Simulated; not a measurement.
Program: an electronic-structure code.

Input:

```yaml
accuracy: low
crystal:
  lattice:
    - [-4.9501, -4.9501, 0.0]
    - [4.9501, -4.9501, 0.0]
    - [0.0, 0.0, 6.876]
  atoms:
    - { symbol: Si, position: [0.28000141, 0.51522844, -0.04369988] }
    - { symbol: Si, position: [0.0805989, 0.20553382, 0.23721652] }
    - { symbol: Si, position: [0.83187933, 0.44053502, 0.49624087] }
    - { symbol: Si, position: [-0.00326464, 0.76664839, 0.70872134] }
    - { symbol: O, position: [0.36216895, 0.63749978, 0.14202159] }
    - { symbol: O, position: [0.99916072, 0.30722922, 0.4366976] }
    - { symbol: O, position: [0.75509837, 0.40147305, 0.71009431] }
    - { symbol: O, position: [0.08188798, 0.62044967, 0.89139636] }
    - { symbol: O, position: [0.87986826, 0.6820059, 0.52267254] }
    - { symbol: O, position: [0.63267692, 0.44972183, 0.36760879] }
    - { symbol: O, position: [0.2078106, 0.35118409, 0.11293865] }
    - { symbol: O, position: [0.40732937, 0.41089898, 0.79304792] }
    - { symbol: Si, position: [0.75207798, -0.05227965, 0.03056328] }
    - { symbol: Si, position: [0.52992152, 0.66213526, 0.30441605] }
    - { symbol: Si, position: [0.34395326, -0.03458243, 0.51317981] }
    - { symbol: Si, position: [0.57592245, 0.25109904, 0.77703918] }
    - { symbol: O, position: [0.92559332, 0.03506991, 0.17348429] }
    - { symbol: O, position: [0.47641232, 0.76838678, 0.48973298] }
    - { symbol: O, position: [0.2046364, 0.85228258, 0.64462649] }
    - { symbol: O, position: [0.58357107, 0.11012587, 0.97974633] }
    - { symbol: O, position: [0.49346726, 0.11501656, 0.5922211] }
    - { symbol: O, position: [0.26187364, 0.06242102, 0.33242901] }
    - { symbol: O, position: [0.68850427, 0.74685693, 0.1240709] }
    - { symbol: O, position: [0.84374584, 0.94045154, 0.78761042] }
    - { symbol: O, position: [0.83596191, 0.34351785, 0.0806204], spin: 1.0 }
magnetization:
  spin_polarized: true
basis:
  ecutwfc: 420.0
kpoints:
  mp_grid: { grid: [1, 1, 1] }
hamiltonian:
  xc: lda
  pseudopotentials: { kind: paw, paw: { folder: soft_1 } }
scf:
  occupations: { method: fermi_dirac, width: 0.02 }
  lower_state_search: "off"
  max_iter: 5
md:
  timestep: 1.5
  n_steps: 25
  ensemble: nvt_langevin
  temperature: 2100.0
  initial_velocities: maxwell_boltzmann
  seed: 476755
  friction: 0.05
```

Command:

```bash
$ dft run input.yaml --threads 1 --pin off --max-ram 3072MiB --backend cpu --events-out ev --progress --plain --runs-dir out
```

What does the program answer?

The calculation stopped without meeting its thresholds.

```
[...]
Error: did not converge after 5 iterations: dr2 = 2.42e-1 (threshold 1.00e-7), under the density mixer `msr1`, which `scf.mixing.algorithm: auto` chose by the deck's other keys (type `scf.mixing.algorithm: msr1` to keep it); raise `scf.max_iter`, which need not help a stalled SCF, or adjust the mixing (`scf.mixing`) or, under a smearing, its width (`scf.occupations.width`, in either direction: another width is another result) — the other mixer that `auto` picks from is left to try …
```

The LDA dynamics run behind this (25 atoms in its input) lasted 3.4 s of wall time on one thread of Arm Neoverse V1, with a peak memory of 0.37 GiB. The host was shared with other jobs. The program was a development build.
